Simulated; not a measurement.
**CHGeN+ (doublet): one geometry, many settings**

What do other methods and options give for CHGeN+ (doublet) at this geometry, and how long do they take?

Computed with an electronic-structure code, Gaussian basis. Level: the settings change from run to run.

23 further runs of the same task are left out: 8 that didn't finish, 15 set aside as unsound or not needed.

### Step 1. What is computed

The geometry is a PBE0/def2-TZVP stationary point (not a proven minimum) of the parent state, kept for this charge and spin. No spin-orbit coupling is included. The filled d shell of Ge may be among the frozen orbitals whatever the setting's name suggests; the logs give the count.

4 atoms, charge 1, spin multiplicity 2.

Atoms are counted from 1 here; the program's logs count them from 0.

Bond lengths: C1–N2 1.228 Å, C1–Ge3 2.120 Å, N2–Ge3 2.234 Å, N2–H4 1.014 Å. Angles: N2–C1–Ge3 78.8°, C1–N2–Ge3 68.6°, C1–N2–H4 135.3°, Ge3–N2–H4 156.2°, C1–Ge3–N2 32.6°.

### Step 2. HF/6-31G

File in.yaml:

```yaml
crystal:
  periodic: [false, false, false]
  atoms:
    - {symbol: C, position_ang: [0.000000, -0.784995, 1.378769]}
    - {symbol: N, position_ang: [0.000000, 0.418069, 1.625258]}
    - {symbol: Ge, position_ang: [0.000000, 0.035580, -0.575618]}
    - {symbol: H, position_ang: [0.000000, 0.980237, 2.468801]}
basis:
  gaussian: {orbitals: 6-31G}
total_charge: 1
magnetization: {spin_polarized: true, initial_magnetization: 1}
hamiltonian: {xc: hf}
output: {forces: true, orbitals: {seedname: orbitals}}
```

Run with:

```bash
> dft run in.yaml --threads 1 --pin off --events-out ev --progress --plain --max-ram 2393MiB
```

The program printed:

```text
Functional definition: HF
  name "HF"
  cite "Fock, Z. Phys. 61, 126 (1930) doi:10.1007/BF01340294"
  parent pbe
  exchange = exact_x
  correlation = 0
541 factors; integrals over basis functions are off by at most 5.4e-4 eV
mean field evaluation 1: about -58975.5501 eV, gradient 3.2e1 eV
mean field evaluation 2: about -58975.6266 eV, gradient 3.2e1 eV
mean field evaluation 4: about -58981.4489 eV, gradient 3.5e0 eV
mean field evaluation 8: about -58981.6703 eV, gradient 4.7e-1 eV
mean field evaluation 16: about -58981.6849 eV, gradient 2.2e-5 eV
mean field evaluation 32: about -58979.9486 eV, gradient 6.6e0 eV
mean field evaluation 64: about -58981.6730 eV, gradient 3.9e-1 eV
mean field evaluation 96: about -58980.5804 eV, gradient 1.5e0 eV
mean field evaluation 128: about -58980.4775 eV, gradient 2.8e0 eV
mean field evaluation 160: about -58979.6636 eV, gradient 7.0e0 eV
mean field -58981.68493496 eV, -2167.5369421379 hartree, gradient 2.2e-5 eV, S^2 0.816568; 4 other end points of the search recorded, 0 dependent functions left out
the calculation of the forces begins
reference -58981.68493496 eV, -2167.5369421379 hartree; 23, 22 occupied and 26, 27 virtual orbitals, 541 factors
Total energy: -58981.68493496 eV, -2167.5369421379 hartree
Atom 0 at     0.000000    -0.784995     1.378769 Å, force    -0.000000    -0.933450     0.449865 eV/Å
Atom 1 at     0.000000     0.418069     1.625258 Å, force     0.000000     0.496232    -0.326395 eV/Å
Atom 2 at     0.000000     0.035580    -0.575618 Å, force     0.000000     0.516502     0.384185 eV/Å
Atom 3 at     0.000000     0.980237     2.468801 Å, force     0.000000    -0.079284    -0.507654 eV/Å
Dipole moment:    -0.000000     0.177252     0.107788 e Å
```

Run time: 2.5 s. Hardware: 1 thread of Arm Neoverse V2, shared host.

From the report: ⟨S²⟩ of the determinant 0.817 (pure doublet: 0.75).

### Step 3. BCCD(T)/cc-pVDZ

in.yaml: that of step 2 with these lines changed.

```diff
@@ -8,6 +8,6 @@
 basis:
-  gaussian: {orbitals: 6-31G}
+  gaussian: {orbitals: cc-pVDZ}
 total_charge: 1
 magnetization: {spin_polarized: true, initial_magnetization: 1}
-hamiltonian: {xc: hf}
-output: {forces: true, orbitals: {seedname: orbitals}}
+hamiltonian: {xc: {name: B3LYP}}
+correlation: {method: bccd_t, electrons: outside_noble_gas}
```

Same command.

The program printed (excerpt; [...] marks lines left out):

```text
Functional definition: B3LYP
  name "B3LYP"
  cite "Stephens, Devlin, Chabalowski & Frisch, J. Phys. Chem. 98, 11623 (1994) doi:10.1021/j100096a001"
  cite "Becke, Phys. Rev. A 38, 3098 (1988) doi:10.1103/PhysRevA.38.3098"
  cite "Lee, Yang & Parr, Phys. Rev. B 37, 785 (1988) doi:10.1103/PhysRevB.37.785"
  cite "Vosko, Wilk & Nusair, Can. J. Phys. 58, 1200 (1980) doi:10.1139/p80-159"
[...]
643 factors; integrals over basis functions are off by at most 1.4e-3 eV
[...]
mean field -59051.40830572 eV, -2170.0992287530 hartree, gradient 7.6e-6 eV, S^2 0.759681; 2 other end points of the search recorded, 0 dependent functions left out
16 core orbitals not correlated: weight in the atoms' cores, before any rotation towards them, 0.999 or more for the frozen orbitals, at most 0.001 for the correlated occupied ones
reference -58990.69547792 eV, -2167.8680734840 hartree; 7, 6 occupied and 37, 38 virtual orbitals, 643 factors
second order -9.47295628 eV of doubles, -0.35786451 eV of singles
cycle   1  -9.51128010 eV  change    3.1e-1 eV  update   1.1e-1
[...]
cycle  14  -9.99904737 eV  change   -9.2e-6 eV  update   9.1e-6
perturbative correction -0.48078966 eV, -0.0176686943 hartree
Total energy: -59001.17531496 eV, -2168.2532003917 hartree
```

It took 5.5 s on 1 thread of Arm Neoverse V2, shared host.

From the report: ⟨S²⟩ of the determinant 0.760 (pure doublet: 0.75); correlation -10.4798 eV; largest double amplitude 0.09.

### Step 4. HF/cc-pVDZ

in.yaml: that of step 3 with these lines changed.

```diff
@@ -8,6 +8,6 @@
 basis:
-  gaussian: {orbitals: cc-pVDZ}
+  gaussian: {orbitals: cc-pVDZ, fitting: {mean_field: def2-universal-jkfit}}
 total_charge: 1
 magnetization: {spin_polarized: true, initial_magnetization: 1}
-hamiltonian: {xc: {name: B3LYP}}
-correlation: {method: bccd_t, electrons: outside_noble_gas}
+hamiltonian: {xc: hf}
+output: {orbitals: {seedname: orbitals}}
```

The command is unchanged.

The program printed:

```text
Functional definition: HF
  name "HF"
  cite "Fock, Z. Phys. 61, 126 (1930) doi:10.1007/BF01340294"
  parent pbe
  exchange = exact_x
  correlation = 0
436 factors; integrals over basis functions are off by at most 2.0e-1 eV
mean field evaluation 1: about -58984.5629 eV, gradient 3.4e1 eV
mean field evaluation 2: about -58987.4132 eV, gradient 2.8e1 eV
mean field evaluation 4: about -58991.2778 eV, gradient 1.8e0 eV
mean field evaluation 8: about -58991.3798 eV, gradient 1.6e-2 eV
mean field evaluation 16: about -58991.3229 eV, gradient 6.6e-1 eV
mean field evaluation 32: about -58991.2288 eV, gradient 9.8e-1 eV
mean field evaluation 64: about -58990.1709 eV, gradient 4.3e0 eV
mean field -58991.37977979 eV, -2167.8932211141 hartree, gradient 2.4e-5 eV, S^2 0.816109; 3 other end points of the search recorded, 0 dependent functions left out
reference -58991.37977979 eV, -2167.8932211141 hartree; 23, 22 occupied and 37, 38 virtual orbitals, 436 factors
Total energy: -58991.37977979 eV, -2167.8932211141 hartree
```

It took 2.4 s on 1 thread of Arm Neoverse V2, shared host.

From the report: ⟨S²⟩ of the determinant 0.816 (pure doublet: 0.75).

### Step 5. CCSD/STO-3G

File in.yaml:

```yaml
crystal:
  periodic: [false, false, false]
  atoms:
    - {symbol: C, position_ang: [0.000000, -0.784995, 1.378769]}
    - {symbol: N, position_ang: [0.000000, 0.418069, 1.625258]}
    - {symbol: Ge, position_ang: [0.000000, 0.035580, -0.575618]}
    - {symbol: H, position_ang: [0.000000, 0.980237, 2.468801]}
basis:
  gaussian: {orbitals: STO-3G}
total_charge: 1
magnetization: {spin_polarized: false, initial_magnetization: 1}
hamiltonian: {xc: {name: B3LYP}, pseudopotentials: {relativity: scalar}}
correlation: {method: ccsd, electrons: outside_noble_gas}
```

Same command.

The program printed (excerpt; [...] marks lines left out):

```text
Functional definition: B3LYP
  name "B3LYP"
  cite "Stephens, Devlin, Chabalowski & Frisch, J. Phys. Chem. 98, 11623 (1994) doi:10.1021/j100096a001"
  cite "Becke, Phys. Rev. A 38, 3098 (1988) doi:10.1103/PhysRevA.38.3098"
  cite "Lee, Yang & Parr, Phys. Rev. B 37, 785 (1988) doi:10.1103/PhysRevB.37.785"
  cite "Vosko, Wilk & Nusair, Can. J. Phys. 58, 1200 (1980) doi:10.1139/p80-159"
[...]
323 factors; integrals over basis functions are off by at most 3.1e-5 eV
[...]
mean field -58823.93009918 eV, -2161.7395588530 hartree, gradient 3.6e-6 eV, S^2 0.750000; 4 other end points of the search recorded, 0 dependent functions left out
[...]
16 core orbitals not correlated, not the lowest: weight in the atoms' cores, before any rotation towards them, 0.938 or more for the frozen orbitals, at most 0.054 for the correlated occupied ones
reference -58775.61794903 eV, -2159.9641200820 hartree; 7, 6 occupied and 6, 7 virtual orbitals, 323 factors
second order -4.61799508 eV of doubles, -0.21992054 eV of singles
cycle   1  -4.79731483 eV  change    3.2e-2 eV  update   1.2e-1
[...]
cycle  13  -5.26940549 eV  change   -9.0e-6 eV  update   9.2e-6
WARN: the results are in doubt because among natural orbitals full CI differs from the method by -0.141 eV
Total energy: -58780.88735451 eV, -2160.1577671619 hartree
Relativity: scalar
In doubt: among natural orbitals full CI differs from the method by -0.141 eV
```

Wall time 4.2 s (1 thread of Arm Neoverse V2, shared host).

From the report: correlation -5.2694 eV; T1 0.028; largest double amplitude 0.12. The orbitals are Kohn-Sham ones, so correlation energy and T1 don't compare with those on Hartree-Fock orbitals. Mind the lines of doubt at the end of the log.

### Step 6. NEVPT2(7,5)/6-31G

in.yaml: that of step 5 with these lines changed.

```diff
@@ -8,6 +8,5 @@
 basis:
-  gaussian: {orbitals: STO-3G}
+  gaussian: {orbitals: 6-31G}
 total_charge: 1
 magnetization: {spin_polarized: false, initial_magnetization: 1}
-hamiltonian: {xc: {name: B3LYP}, pseudopotentials: {relativity: scalar}}
-correlation: {method: ccsd, electrons: outside_noble_gas}
+correlation: {method: sc_nevpt2, electrons: outside_noble_gas, active_space: {window: {electrons: 7, orbitals: 5}, states: [{multiplicity: 2, weights: [0.5, 1]}]}}
```

Launched as before.

The program printed (excerpt; [...] marks lines left out):

```text
Functional definition: HF
  name "HF"
  cite "Fock, Z. Phys. 61, 126 (1930) doi:10.1007/BF01340294"
  parent pbe
[...]
929 factors; integrals over basis functions are off by at most 1.0e-7 eV
[...]
mean field -58981.47865089 eV, -2167.5293613382 hartree, gradient 2.7e-6 eV, S^2 0.750000; 6 other end points of the search recorded, 0 dependent functions left out
reference -58981.47865089 eV, -2167.5293613382 hartree; 23, 22 occupied and 26, 27 virtual orbitals, 929 factors
state -58981.51591969 eV, -2167.5307309411 hartree
state -58981.01997241 eV, -2167.5125052149 hartree
state -58981.51591969 eV, -2167.5307309411 hartree; corrected -58987.76623823 eV, -2167.7604259109 hartree
state -58981.01997241 eV, -2167.5125052149 hartree; corrected -58987.06197313 eV, -2167.7345446457 hartree
Total energy: -58987.29672816 eV, -2167.7431717341 hartree
```

It took 8 s on 1 thread of Arm Neoverse V2, shared host.

From the report: 28 determinants; active occupations (of the averaged states) 2.00, 1.99, 1.96, 0.68, 0.38.

### Step 7. HF/cc-pVDZ

File in.yaml:

```yaml
crystal:
  periodic: [false, false, false]
  atoms:
    - {symbol: C, position_ang: [0.000000, -0.784995, 1.378769]}
    - {symbol: N, position_ang: [0.000000, 0.418069, 1.625258]}
    - {symbol: Ge, position_ang: [0.000000, 0.035580, -0.575618]}
    - {symbol: H, position_ang: [0.000000, 0.980237, 2.468801]}
basis:
  gaussian: {orbitals: cc-pVDZ}
total_charge: 1
magnetization: {spin_polarized: false, initial_magnetization: 1}
hamiltonian: {xc: hf, pseudopotentials: {relativity: scalar}}
accuracy: high
scf: {lower_state_search: off}
output: {orbitals: {seedname: orbitals}}
```

Same command.

The program printed:

```text
Functional definition: HF
  name "HF"
  cite "Fock, Z. Phys. 61, 126 (1930) doi:10.1007/BF01340294"
  parent pbe
  exchange = exact_x
  correlation = 0
these checks for a lower state are left out or cut short: stability, starts, cluster_reference, orbital_swaps, neighbouring_geometries, increment
1282 factors; integrals over basis functions are off by at most 4.5e-9 eV
mean field evaluation 1: about -59451.4795 eV, gradient 4.7e1 eV
mean field evaluation 2: about -59451.4852 eV, gradient 4.7e1 eV
mean field evaluation 4: about -59457.9448 eV, gradient 3.0e0 eV
mean field evaluation 8: about -59458.0299 eV, gradient 2.4e-1 eV
mean field evaluation 16: about -59458.0371 eV, gradient 7.2e-8 eV
mean field -59458.03710574 eV, -2185.0425615310 hartree, gradient 7.2e-8 eV, S^2 0.750000; 0 other end points of the search recorded, 0 dependent functions left out
reference -59458.03710574 eV, -2185.0425615310 hartree; 23, 22 occupied and 37, 38 virtual orbitals, 1282 factors
Total energy: -59458.03710574 eV, -2185.0425615310 hartree
Relativity: scalar
Checks for a lower state left out: stability, starts, cluster_reference, orbital_swaps, neighbouring_geometries, increment
```

Run time: 1.5 s. Hardware: 1 thread of Arm Neoverse V2, shared host.

### Step 8. MP2 on UHF/def2-SVP

File in.yaml:

```yaml
crystal:
  periodic: [false, false, false]
  atoms:
    - {symbol: C, position_ang: [0.000000, -0.784995, 1.378769]}
    - {symbol: N, position_ang: [0.000000, 0.418069, 1.625258]}
    - {symbol: Ge, position_ang: [0.000000, 0.035580, -0.575618]}
    - {symbol: H, position_ang: [0.000000, 0.980237, 2.468801]}
basis:
  gaussian: {orbitals: def2-SVP}
total_charge: 1
magnetization: {spin_polarized: true, initial_magnetization: 1}
correlation: {method: mp2, electrons: outside_noble_gas}
scf: {lower_state_search: off}
output: {forces: true}
```

The command is unchanged.

The program printed (excerpt; [...] marks lines left out):

```text
Functional definition: HF
  name "HF"
  cite "Fock, Z. Phys. 61, 126 (1930) doi:10.1007/BF01340294"
  parent pbe
[...]
656 factors; integrals over basis functions are off by at most 1.3e-3 eV
[...]
mean field -58982.73460112 eV, -2167.5755166577 hartree, gradient 3.7e-6 eV, S^2 0.815295; 0 other end points of the search recorded, 0 dependent functions left out
16 core orbitals not correlated: weight in the atoms' cores, before any rotation towards them, 0.999 or more for the frozen orbitals, at most 0.001 for the correlated occupied ones
reference -58982.73460112 eV, -2167.5755166577 hartree; 7, 6 occupied and 42, 43 virtual orbitals, 656 factors
second order -8.80561032 eV of doubles, -0.00000000 eV of singles
[...]
Total energy: -58991.54021144 eV, -2167.8991168683 hartree
Atom 0 at     0.000000    -0.784995     1.378769 Å, force    -0.000000    -0.807927    -0.614272 eV/Å
Atom 1 at     0.000000     0.418069     1.625258 Å, force     0.000000    -0.070915    -0.787481 eV/Å
Atom 2 at     0.000000     0.035580    -0.575618 Å, force     0.000000     0.091620     0.916180 eV/Å
Atom 3 at     0.000000     0.980237     2.468801 Å, force    -0.000000     0.787222     0.485574 eV/Å
Dipole moment:    -0.000000     0.303045     0.171046 e Å
Checks for a lower state left out: starts, cluster_reference, orbital_swaps, neighbouring_geometries, increment
```

Wall time 2.3 s (1 thread of Arm Neoverse V2, shared host).

From the report: ⟨S²⟩ of the determinant 0.815 (pure doublet: 0.75).

### Step 9. CCSD on ROHF/cc-pVDZ

in.yaml: that of step 8 with these lines changed.

```diff
@@ -8,6 +8,6 @@
 basis:
-  gaussian: {orbitals: def2-SVP}
+  gaussian: {orbitals: cc-pVDZ}
 total_charge: 1
-magnetization: {spin_polarized: true, initial_magnetization: 1}
-correlation: {method: mp2, electrons: outside_noble_gas}
+magnetization: {spin_polarized: false, initial_magnetization: 1}
+correlation: {method: ccsd, electrons: valence}
 scf: {lower_state_search: off}
```

The command is unchanged.

The program printed (excerpt; [...] marks lines left out):

```text
Functional definition: HF
  name "HF"
  cite "Fock, Z. Phys. 61, 126 (1930) doi:10.1007/BF01340294"
  parent pbe
[...]
643 factors; integrals over basis functions are off by at most 1.4e-3 eV
[...]
mean field -58991.13140925 eV, -2167.8840936650 hartree, gradient 7.0e-6 eV, S^2 0.750000; 0 other end points of the search recorded, 0 dependent functions left out
11 core orbitals not correlated: weight in the atoms' cores, before any rotation towards them, 1.000 or more for the frozen orbitals, at most 0.000 for the correlated occupied ones
reference -58991.13140925 eV, -2167.8840936650 hartree; 12, 11 occupied and 37, 38 virtual orbitals, 643 factors
second order -9.46282393 eV of doubles, -0.10631014 eV of singles
cycle   1  -9.69284943 eV  change   -1.2e-1 eV  update   1.1e-1
[...]
cycle  17  -10.21313697 eV  change   -2.8e-7 eV  update   3.9e-7
[...]
Total energy: -59001.34454622 eV, -2168.2594195260 hartree
Atom 0 at     0.000000    -0.784995     1.378769 Å, force     0.000000    -1.284483    -0.074249 eV/Å
Atom 1 at     0.000000     0.418069     1.625258 Å, force    -0.000000     0.349484    -0.821975 eV/Å
Atom 2 at     0.000000     0.035580    -0.575618 Å, force     0.000000     0.295319     0.409572 eV/Å
Atom 3 at     0.000000     0.980237     2.468801 Å, force     0.000000     0.639681     0.486652 eV/Å
Dipole moment:     0.000000     0.278721     0.193393 e Å
Checks for a lower state left out: starts, cluster_reference, orbital_swaps, neighbouring_geometries, increment
```

Run time: 13 s. Hardware: 1 thread of Arm Neoverse V2, shared host.

From the report: correlation -10.2131 eV; T1 0.025; largest double amplitude 0.09.

### Step 10. CCSD on ROHF/cc-pVDZ

in.yaml: that of step 9 with these lines changed.

```diff
@@ -11,4 +11,3 @@
 magnetization: {spin_polarized: false, initial_magnetization: 1}
-correlation: {method: ccsd, electrons: valence}
-scf: {lower_state_search: off}
+correlation: {method: ccsd, electrons: outside_noble_gas}
 output: {forces: true}
```

The command is unchanged.

The program printed (excerpt; [...] marks lines left out):

```text
Functional definition: HF
  name "HF"
  cite "Fock, Z. Phys. 61, 126 (1930) doi:10.1007/BF01340294"
  parent pbe
[...]
643 factors; integrals over basis functions are off by at most 1.4e-3 eV
[...]
mean field -58991.13140925 eV, -2167.8840936650 hartree, gradient 7.0e-6 eV, S^2 0.750000; 7 other end points of the search recorded, 0 dependent functions left out
[...]
determinant -58991.13140925 eV, -2167.8840936650 hartree, with singles and doubles -59000.90551463 eV, -2168.2432854124 hartree
determinant -58990.36978531 eV, -2167.8561045014 hartree, with singles and doubles -59000.03581704 eV, -2168.2113246156 hartree
16 core orbitals not correlated: weight in the atoms' cores, before any rotation towards them, 0.999 or more for the frozen orbitals, at most 0.001 for the correlated occupied ones
reference -58991.13140925 eV, -2167.8840936650 hartree; 7, 6 occupied and 37, 38 virtual orbitals, 643 factors
second order -9.03010646 eV of doubles, -0.10566269 eV of singles
cycle   1  -9.77392958 eV  change    1.8e-4 eV  update   3.4e-3
[...]
cycle  12  -9.77578512 eV  change    6.3e-7 eV  update   3.2e-7
[...]
Total energy: -59000.90719437 eV, -2168.2433471418 hartree
Atom 0 at     0.000000    -0.784995     1.378769 Å, force    -0.000000    -1.328982    -0.039928 eV/Å
Atom 1 at     0.000000     0.418069     1.625258 Å, force     0.000000     0.391754    -0.795188 eV/Å
Atom 2 at     0.000000     0.035580    -0.575618 Å, force     0.000000     0.304106     0.344215 eV/Å
Atom 3 at     0.000000     0.980237     2.468801 Å, force     0.000000     0.633122     0.490901 eV/Å
Dipole moment:    -0.000000     0.278990     0.186881 e Å
```

Run time: 12 s. Hardware: 1 thread of Arm Neoverse V2, shared host.

From the report: correlation -9.7758 eV; T1 0.033; largest double amplitude 0.09.

### Step 11. The runs in one table

Where basis and cores are those of an earlier UCCSDT(Q)/cc-pVDZ run (-59001.4367 eV), and the state is the same kind, the miss against it is given. † marks a result that the program doubts.

```
                                            level         correlated  functions  energy (eV)  from UCCSDT(Q) (meV)   time
                                         HF/6-31G                            49  -58981.6849                        2.5 s
              BCCD(T)/cc-pVDZ (on B3LYP orbitals)  outside noble gas         60  -59001.1753                 261.4  5.5 s
                                       HF/cc-pVDZ                            60  -58991.3798               10056.9  2.4 s
CCSD/STO-3G (on B3LYP orbitals, relativity set) †  outside noble gas         29  -58780.8874                        4.2 s
       NEVPT2(7,5)/6-31G (mean of several states)  outside noble gas         49  -58987.2967                          8 s
                      HF/cc-pVDZ (relativity set)                            60  -59458.0371                        1.5 s
                              MP2 on UHF/def2-SVP  outside noble gas         65  -58991.5402                        2.3 s
                             CCSD on ROHF/cc-pVDZ            valence         60  -59001.3445                         13 s
                             CCSD on ROHF/cc-pVDZ  outside noble gas         60  -59000.9072                 529.5   12 s
```

### Step 12. Outcome

```
quantity                               value
    runs                                   9
quickest  HF/cc-pVDZ (relativity set), 1.5 s
 slowest          CCSD on ROHF/cc-pVDZ, 13 s
```

**Reading.** Total energies in different bases, with other cores or another treatment of relativity can't be set against each other. CCSD on ROHF/cc-pVDZ took 8 times as long as HF/cc-pVDZ (relativity set); the jobs differ in more than the method. Among the correlated runs with a miss given, it spans +261 to +529 meV. Hartree-Fock, CASSCF and CASCI lack dynamic correlation by design. Cores frozen from Kohn-Sham orbitals shift the total energy.
